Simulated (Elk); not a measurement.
# Gd: the cost of one run

Computed with Elk 11.2.3 with local patches (DFT, PBE, all-electron APW+lo, Dirac cores, scalar-relativistic bands, unless a step's input says otherwise).

1 further run of the same task is left out (it didn't finish).

**1. The system as given**

The structure is cubic, space group Fm-3m (No. 225). The conventional cell has a = 5.172 Å, b = 5.172 Å, c = 5.172 Å, α = 90.00°, β = 90.00°, γ = 90.00°. Gd (site symmetry m-3m) has 12 Gd at 3.66 Å as nearest neighbours.

As a file:

```cif
data_structure
_symmetry_space_group_name_H-M 'Fm-3m'
_symmetry_Int_Tables_number 225
_cell_length_a 5.1716
_cell_length_b 5.1716
_cell_length_c 5.1716
_cell_angle_alpha 90.000
_cell_angle_beta 90.000
_cell_angle_gamma 90.000
_cell_volume 138.32
loop_
_atom_site_label
_atom_site_type_symbol
_atom_site_symmetry_multiplicity
_atom_site_Wyckoff_symbol
_atom_site_fract_x
_atom_site_fract_y
_atom_site_fract_z
_atom_site_occupancy
Gd1 Gd 4 a 0.00000 0.00000 0.00000 1
```

The file gives the conventional cell by its symmetry; the runs use the cell typed in the input.

Elk's input and logs are in atomic units (hartree, bohr).

**2. Free moments, Elk**

elk.in reads:

```
tasks
  0

xctype
  20

rgkmax
  7.5

gmaxvr
  14.0

lmaxapw
  9

lmaxo
  7

lmaxi
  2

nrmtscf
  1.5

nempty
  14

epspot
  1e-06

epsengy
  1e-06

maxscl
  160

lradstp
  4

swidth
  0.0018375

reducebf
  0.5

spinpol
  .true.

sppath
  './'

avec
  0.00000000000 4.88648987943 4.88648987943
  4.88648987943 0.00000000000 4.88648987943
  4.88648987943 4.88648987943 0.00000000000

atoms
  1
  'Gd.in'
  1
  0.000000000000 0.000000000000 0.000000000000   0.00000 0.00000 -0.50000

ngridk
  11 11 11
```

The species files are Elk's own, with the muffin-tin radius (rmt) typed in their fifth line:

```
Gd.in: 0.250000E-06    2.8000    53.5701    700    : rminsp, rmt, rmaxsp, nrmt
```

Command:

```bash
$ OMP_NUM_THREADS=1 elk
```

Q: Estimate wall time and peak memory on 1 thread of Arm Neoverse V1, shared host.

About 55 s, with a peak of 0.07 GiB.
